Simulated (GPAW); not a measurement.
# GaGe3 (Pm-3m) in GPAW: a series of runs

The runs below take GaGe3 through relaxation of cell and atoms, with PBEsol.

All numbers are computed with GPAW 26.7.0; they aren't measurements. Logs are shortened: lines on timing, memory, paths and dates and some standing lists are left out, and cuts for length are marked. The log counts tension as positive stress, the text compression.

### Step 1. The crystal as given

Symmetry: Pm-3m, No. 221, cubic system. Conventional cell: a = 4.278 Å, b = 4.278 Å, c = 4.278 Å, α = 90.00°, β = 90.00°, γ = 90.00°. Around Ge (site symmetry 4/mmm) lie 8 Ge at 3.03 Å and 4 Ga at 3.03 Å. Ga (site symmetry m-3m) is surrounded by 12 Ge at 3.03 Å.

The cell comes from a database or a generator and needn't be the stable form of this composition.

### Step 2. Relaxation of cell and atoms, PBEsol, target pressure 10 GPa, at which the enthalpy is minimised

Contents of run.py:

```python
from ase import Atoms
from ase.filters import FrechetCellFilter
from ase.io import write
from ase.optimize import BFGS
from ase.units import GPa
from gpaw import GPAW, PW, setup_paths

setup_paths.insert(0, '.')

atoms = Atoms(['Ge', 'Ge', 'Ge', 'Ga'],
              cell=[[4.278466, 0.0, 0.0],
                    [0.0, 4.278466, 0.0],
                    [0.0, 0.0, 4.278466]],
              scaled_positions=[[0.5, 0.5, 0.0],
                                [0.5, 0.0, 0.5],
                                [0.0, 0.5, 0.5],
                                [0.0, 0.0, 0.0]],
              pbc=True)

calc = GPAW(mode=PW(600),
            xc='PBEsol',
            kpts={'size': (6, 6, 6), 'gamma': True},
            occupations={'name': 'fermi-dirac', 'width': 0.05},
            nbands=18,
            convergence={'density': 1e-05, 'forces': 0.0001},
            maxiter=150,
            txt='gpaw.txt')
atoms.calc = calc
opt = BFGS(FrechetCellFilter(atoms, scalar_pressure=10 * GPa), trajectory='relax.traj', logfile='-')
done = opt.run(fmax=0.02, steps=60)
calc.write('gs.gpw')
write('result.traj', atoms)
print('Converged:', done)
print('Cell:', atoms.cell.cellpar().round(4))
print('Volume:', round(atoms.get_volume(), 4))
print(atoms.get_scaled_positions().round(5))
```

Potentials or basis: PAW data sets generated in the run's folder for this functional, pw.

On the command line:

```console
> gpaw-setup -f PBEsol Ga Ge
> OMP_NUM_THREADS=1 python run.py
```

gpaw.txt:

```text
__  _  _
 | _ |_)|_||  |
 |__||  | ||/\| - 26.7.0

Input parameters:
  mode=PW(ecut=600.0),
  convergence={'density': 1e-05, 'forces': 0.0001},
  kpts=MonkhorstPack(size=(6, 6, 6), gamma=True),
  maxiter=150,
  nbands=18,
  occupations=Occupations(name='fermi-dirac', width=0.05),
  xc=XC(name='PBEsol')

Diagonalizing LCAO Hamiltonian
Converting LCAO to pw mode
    .----------.
   /|          |
  / |          |
 *  |          |
 | Ge          |
 |  .----------.
 | /   Gee    /
 |/          /
 Ga---------*

Atoms  # Å, Bohr magnetons
|   | symbol |        x |        y |        z |    initial magnetic moments |
|---|--------|----------|----------|----------|-----------------------------|
| 0 |     Ge | 2.139233 | 2.139233 | 0.000000 | ( 0.0000,  0.0000,  0.0000) |
| 1 |     Ge | 2.139233 | 0.000000 | 2.139233 | ( 0.0000,  0.0000,  0.0000) |
| 2 |     Ge | 0.000000 | 2.139233 | 2.139233 | ( 0.0000,  0.0000,  0.0000) |
| 3 |     Ga | 0.000000 | 0.000000 | 0.000000 | ( 0.0000,  0.0000,  0.0000) |

Unit cell  # Å
| periodic |        x |        y |        z |  lengths |    angles |
|----------|----------|----------|----------|----------|-----------|
|      yes | 4.278466 | 0.000000 | 0.000000 | 4.278466 | 90.000000 |
|      yes | 0.000000 | 4.278466 | 0.000000 | 4.278466 | 90.000000 |
|      yes | 0.000000 | 0.000000 | 4.278466 | 4.278466 | 90.000000 |

Number of symmetries: 48
Symmetry operations  # r_c * U_cc + t_c -> r_c
|    | kind |            matrix            |
|----|------|------------------------------|
|  0 |  E   |  1, 0, 0,  0, 1, 0,  0, 0, 1 |
|  1 |  σ   |  1, 0, 0,  0, 1, 0,  0, 0,-1 |
|  2 |  σ   |  1, 0, 0,  0, 0, 1,  0, 1, 0 |
|  3 |  C4  |  1, 0, 0,  0, 0, 1,  0,-1, 0 |
|  4 |  C4  |  1, 0, 0,  0, 0,-1,  0, 1, 0 |
|  5 |  σ   |  1, 0, 0,  0, 0,-1,  0,-1, 0 |
|  6 |  σ   |  1, 0, 0,  0,-1, 0,  0, 0, 1 |
|  7 |  C2  |  1, 0, 0,  0,-1, 0,  0, 0,-1 |
|  8 |  σ   |  0, 1, 0,  1, 0, 0,  0, 0, 1 |
|  9 |  C2  |  0, 1, 0,  1, 0, 0,  0, 0,-1 |
| 10 |  C3  |  0, 1, 0,  0, 0, 1,  1, 0, 0 |
| 11 |  S6  |  0, 1, 0,  0, 0, 1, -1, 0, 0 |
| 12 |  S6  |  0, 1, 0,  0, 0,-1,  1, 0, 0 |
| 13 |  C3  |  0, 1, 0,  0, 0,-1, -1, 0, 0 |
[... 167 lines left out ...]
SCF iterations
|iter     | |      energy | eigst |  dens |force |
|---------|-|-------------|-------|-------|------|
|iter:   1| |  -17.281036 | -0.66 |       |      |
|iter:   2| |  -17.275675 | -2.95 | -1.23 |      |
|iter:   3| |  -17.223711 | -3.38 | -1.25 |      |
|iter:   4| |  -17.220387 | -4.28 | -1.87 |      |
|iter:   5| |  -17.220323c| -5.65 | -2.98 |      |
|iter:   6| |  -17.220330c| -6.54 | -3.34 |      |
|iter:   7| |  -17.220329c| -8.18c| -4.27 |      |
|iter:   8| |  -17.220329c| -8.74c| -4.77 |      |
|iter:   9| |  -17.220329c| -9.34c| -5.39c|      |
|iter:  10| |  -17.220329c|-10.15c| -6.36c|-24.02c|

Converged in 10 steps
Energy contributions relative to reference atoms: (reference = -224011.715208)

Energy contributions:
  Kinetic:          22.272325
  Coulomb:         -20.276483
  Zero:             -0.014658
  External:          0.000000
  Xc:              -19.190141
  Entropy:          -0.022745
  Spinorbit:         0.000000
  ----------------------------
  Free energy:     -17.231701
  Extrapolated:    -17.220329
[... 28 lines left out ...]
Stress tensor  # eV/Ang^3
|        x |        y |        z |
|----------|----------|----------|
| 0.023064 | 0.000000 | 0.000000 |
| 0.000000 | 0.023064 | 0.000000 |
| 0.000000 | 0.000000 | 0.023064 |

Forces  # eV/Ang
|       x |        y |        z |
|---------|----------|----------|
| 0.00000 |  0.00000 |  0.00000 |  # Ge   0
| 0.00000 |  0.00000 |  0.00000 |  # Ge   1
| 0.00000 |  0.00000 |  0.00000 |  # Ge   2
| 0.00000 | -0.00000 | -0.00000 |  # Ga   3

Interpolating wave functions to new cell

         Ge
            Ge

              Ge
       Ga

Atoms  # Å, Bohr magnetons
|   | symbol |         x |         y |         z |    initial magnetic moments |
|---|--------|-----------|-----------|-----------|-----------------------------|
| 0 |     Ge |  2.126484 |  2.126484 |  0.000000 | ( 0.0000,  0.0000,  0.0000) |
| 1 |     Ge |  2.126484 | -0.000000 |  2.126484 | ( 0.0000,  0.0000,  0.0000) |
| 2 |     Ge | -0.000000 |  2.126484 |  2.126484 | ( 0.0000,  0.0000,  0.0000) |
| 3 |     Ga |  0.000000 | -0.000000 | -0.000000 | ( 0.0000,  0.0000,  0.0000) |

Unit cell  # Å
| periodic |         x |         y |        z |  lengths |    angles |
|----------|-----------|-----------|----------|----------|-----------|
|      yes |  4.252968 | -0.000000 | 0.000000 | 4.252968 | 90.000000 |
|      yes | -0.000000 |  4.252968 | 0.000000 | 4.252968 | 90.000000 |
|      yes |  0.000000 |  0.000000 | 4.252968 | 4.252968 | 90.000000 |

Number of symmetries: 48
Symmetry operations  # r_c * U_cc + t_c -> r_c
|    | kind |            matrix            |
|----|------|------------------------------|
|  0 |  E   |  1, 0, 0,  0, 1, 0,  0, 0, 1 |
|  1 |  σ   |  1, 0, 0,  0, 1, 0,  0, 0,-1 |
|  2 |  σ   |  1, 0, 0,  0, 0, 1,  0, 1, 0 |
|  3 |  C4  |  1, 0, 0,  0, 0, 1,  0,-1, 0 |
|  4 |  C4  |  1, 0, 0,  0, 0,-1,  0, 1, 0 |
|  5 |  σ   |  1, 0, 0,  0, 0,-1,  0,-1, 0 |
|  6 |  σ   |  1, 0, 0,  0,-1, 0,  0, 0, 1 |
|  7 |  C2  |  1, 0, 0,  0,-1, 0,  0, 0,-1 |
|  8 |  σ   |  0, 1, 0,  1, 0, 0,  0, 0, 1 |
|  9 |  C2  |  0, 1, 0,  1, 0, 0,  0, 0,-1 |
| 10 |  C3  |  0, 1, 0,  0, 0, 1,  1, 0, 0 |
| 11 |  S6  |  0, 1, 0,  0, 0, 1, -1, 0, 0 |
| 12 |  S6  |  0, 1, 0,  0, 0,-1,  1, 0, 0 |
| 13 |  C3  |  0, 1, 0,  0, 0,-1, -1, 0, 0 |
[... 239 lines left out ...]
         Ge
            Ge
              Ge
       Ga

Atoms  # Å, Bohr magnetons
|   | symbol |        x |         y |         z |    initial magnetic moments |
|---|--------|----------|-----------|-----------|-----------------------------|
| 0 |     Ge | 2.022774 |  2.022774 | -0.000000 | ( 0.0000,  0.0000,  0.0000) |
| 1 |     Ge | 2.022774 |  0.000000 |  2.022774 | ( 0.0000,  0.0000,  0.0000) |
| 2 |     Ge | 0.000000 |  2.022774 |  2.022774 | ( 0.0000,  0.0000,  0.0000) |
| 3 |     Ga | 0.000000 | -0.000000 | -0.000000 | ( 0.0000,  0.0000,  0.0000) |

Unit cell  # Å
| periodic |        x |         y |        z |  lengths |    angles |
|----------|----------|-----------|----------|----------|-----------|
|      yes | 4.045549 |  0.000000 | 0.000000 | 4.045549 | 90.000000 |
|      yes | 0.000000 |  4.045549 | 0.000000 | 4.045549 | 90.000000 |
|      yes | 0.000000 | -0.000000 | 4.045549 | 4.045549 | 90.000000 |

Number of symmetries: 48
Symmetry operations  # r_c * U_cc + t_c -> r_c
|    | kind |            matrix            |
|----|------|------------------------------|
|  0 |  E   |  1, 0, 0,  0, 1, 0,  0, 0, 1 |
|  1 |  σ   |  1, 0, 0,  0, 1, 0,  0, 0,-1 |
|  2 |  σ   |  1, 0, 0,  0, 0, 1,  0, 1, 0 |
|  3 |  C4  |  1, 0, 0,  0, 0, 1,  0,-1, 0 |
|  4 |  C4  |  1, 0, 0,  0, 0,-1,  0, 1, 0 |
|  5 |  σ   |  1, 0, 0,  0, 0,-1,  0,-1, 0 |
|  6 |  σ   |  1, 0, 0,  0,-1, 0,  0, 0, 1 |
|  7 |  C2  |  1, 0, 0,  0,-1, 0,  0, 0,-1 |
|  8 |  σ   |  0, 1, 0,  1, 0, 0,  0, 0, 1 |
|  9 |  C2  |  0, 1, 0,  1, 0, 0,  0, 0,-1 |
| 10 |  C3  |  0, 1, 0,  0, 0, 1,  1, 0, 0 |
| 11 |  S6  |  0, 1, 0,  0, 0, 1, -1, 0, 0 |
| 12 |  S6  |  0, 1, 0,  0, 0,-1,  1, 0, 0 |
| 13 |  C3  |  0, 1, 0,  0, 0,-1, -1, 0, 0 |
[... 208 lines left out ...]
|          5 |         4.454 |     2.000 |
|          6 |         5.779 |     2.000 |
|          7 |        11.990 |     0.000 |
|          8 |        11.990 |     0.000 |
|          9 |        11.990 |     0.000 |
|         10 |        12.975 |     0.000 |
|         11 |        12.975 |     0.000 |
|         12 |        12.975 |     0.000 |
|         13 |        16.266 |     0.000 |
|         14 |        16.266 |     0.000 |
|        ... |               |           |
|         17 |        16.334 |     0.000 |

No gap
No difference between direct/indirect transitions

Stress tensor  # eV/Ang^3
|         x |         y |         z |
|-----------|-----------|-----------|
| -0.057147 |  0.000000 |  0.000000 |
|  0.000000 | -0.057147 |  0.000000 |
|  0.000000 |  0.000000 | -0.057147 |

Forces  # eV/Ang
|        x |        y |        z |
|----------|----------|----------|
|  0.00000 |  0.00000 | -0.00000 |  # Ge   0
|  0.00000 | -0.00000 |  0.00000 |  # Ge   1
|  0.00000 |  0.00000 |  0.00000 |  # Ge   2
| -0.00000 |  0.00000 |  0.00000 |  # Ga   3

Interpolating wave functions to new cell

         Ge
            Ge
              Ge
       Ga

Atoms  # Å, Bohr magnetons
|   | symbol |        x |         y |         z |    initial magnetic moments |
|---|--------|----------|-----------|-----------|-----------------------------|
| 0 |     Ge | 2.016667 |  2.016667 | -0.000000 | ( 0.0000,  0.0000,  0.0000) |
| 1 |     Ge | 2.016667 |  0.000000 |  2.016667 | ( 0.0000,  0.0000,  0.0000) |
| 2 |     Ge | 0.000000 |  2.016667 |  2.016667 | ( 0.0000,  0.0000,  0.0000) |
| 3 |     Ga | 0.000000 | -0.000000 | -0.000000 | ( 0.0000,  0.0000,  0.0000) |

Unit cell  # Å
| periodic |        x |         y |         z |  lengths |    angles |
|----------|----------|-----------|-----------|----------|-----------|
|      yes | 4.033334 |  0.000000 |  0.000000 | 4.033334 | 90.000000 |
|      yes | 0.000000 |  4.033334 | -0.000000 | 4.033334 | 90.000000 |
|      yes | 0.000000 | -0.000000 |  4.033334 | 4.033334 | 90.000000 |

Number of symmetries: 48
Symmetry operations  # r_c * U_cc + t_c -> r_c
|    | kind |            matrix            |
|----|------|------------------------------|
|  0 |  E   |  1, 0, 0,  0, 1, 0,  0, 0, 1 |
|  1 |  σ   |  1, 0, 0,  0, 1, 0,  0, 0,-1 |
|  2 |  σ   |  1, 0, 0,  0, 0, 1,  0, 1, 0 |
|  3 |  C4  |  1, 0, 0,  0, 0, 1,  0,-1, 0 |
|  4 |  C4  |  1, 0, 0,  0, 0,-1,  0, 1, 0 |
|  5 |  σ   |  1, 0, 0,  0, 0,-1,  0,-1, 0 |
|  6 |  σ   |  1, 0, 0,  0,-1, 0,  0, 0, 1 |
|  7 |  C2  |  1, 0, 0,  0,-1, 0,  0, 0,-1 |
|  8 |  σ   |  0, 1, 0,  1, 0, 0,  0, 0, 1 |
|  9 |  C2  |  0, 1, 0,  1, 0, 0,  0, 0,-1 |
| 10 |  C3  |  0, 1, 0,  0, 0, 1,  1, 0, 0 |
| 11 |  S6  |  0, 1, 0,  0, 0, 1, -1, 0, 0 |
| 12 |  S6  |  0, 1, 0,  0, 0,-1,  1, 0, 0 |
| 13 |  C3  |  0, 1, 0,  0, 0,-1, -1, 0, 0 |
[... 206 lines left out ...]
|          5 |         4.527 |     2.000 |
|          6 |         5.900 |     2.000 |
|          7 |        12.129 |     0.000 |
|          8 |        12.129 |     0.000 |
|          9 |        12.129 |     0.000 |
|         10 |        13.116 |     0.000 |
|         11 |        13.116 |     0.000 |
|         12 |        13.116 |     0.000 |
|         13 |        16.400 |     0.000 |
|         14 |        16.400 |     0.000 |
|        ... |               |           |
|         17 |        16.497 |     0.000 |

No gap
No difference between direct/indirect transitions

Stress tensor  # eV/Ang^3
|         x |         y |         z |
|-----------|-----------|-----------|
| -0.063504 |  0.000000 |  0.000000 |
|  0.000000 | -0.063504 |  0.000000 |
|  0.000000 |  0.000000 | -0.063504 |

Forces  # eV/Ang
|        x |       y |        z |
|----------|---------|----------|
|  0.00000 | 0.00000 | -0.00000 |  # Ge   0
|  0.00000 | 0.00000 |  0.00000 |  # Ge   1
| -0.00000 | 0.00000 | -0.00000 |  # Ge   2
|  0.00000 | 0.00000 |  0.00000 |  # Ga   3

# Writing to gs.gpw (mode='')
```

Run time: 59 s. Hardware: 1 thread of Arm Neoverse V1, shared host; peak memory 0.21 GiB.

Results:

- Free energy: -17.0606 eV
- Relaxed volume: 16.40 Å³/atom
- Relaxed cell: a = 4.033 Å, b = 4.033 Å, c = 4.033 Å, α = 90.00°, β = 90.00°, γ = 90.00°
- Space group after relaxing (to 0.05 Å): Pm-3m (No. 221)
- Energy change on relaxing (the enthalpy is what falls): +43.0 meV/atom
- Ionic steps: 4
- Pressure after relaxing: 10.2 GPa
- Band gap on the k mesh: none (metal or under the smearing width)

Step by step:
```
step  energy change (eV)  largest force (eV/Å)  pressure (GPa)  volume (Å³)
   1              0.0000                0.0000           -3.70        78.32
   2             -0.0276                0.0000           -2.74        76.93
   3              0.1360                0.0000            9.16        66.21
   4              0.1719                0.0000           10.17        65.61
```

Final structure:
```
Ge Ga
1.0
     4.03333    0.00000    0.00000
     0.00000    4.03333    0.00000
     0.00000    0.00000    4.03333
Ge Ga
3 1
Direct
  0.50000 0.50000 0.00000
  0.50000 0.00000 0.50000
  0.00000 0.50000 0.50000
  0.00000 0.00000 0.00000
```

Levels at points of the mesh, in eV from the Fermi level:
```csv
k point,band 6,band 7,band 8,band 9,band 10,band 11
"(0.00, 0.00, 0.00)",-4.64,-3.27,2.96,2.96,2.96,3.95
"(0.50, 0.00, 0.00)",-2.46,-1.83,-1.83,-0.40,-0.19,5.41
"(0.50, 0.50, 0.00)",-0.19,0.05,0.05,0.06,0.06,1.10
"(0.50, 0.50, 0.50)",-5.99,-5.99,-5.64,7.93,7.93,8.02
```

Caveat: the real-space grid changes only in steps as the cell moves; the volume moved by over 15 % at a fixed basis, so the end points are rough.

(Part 1 of 2 ends here.)
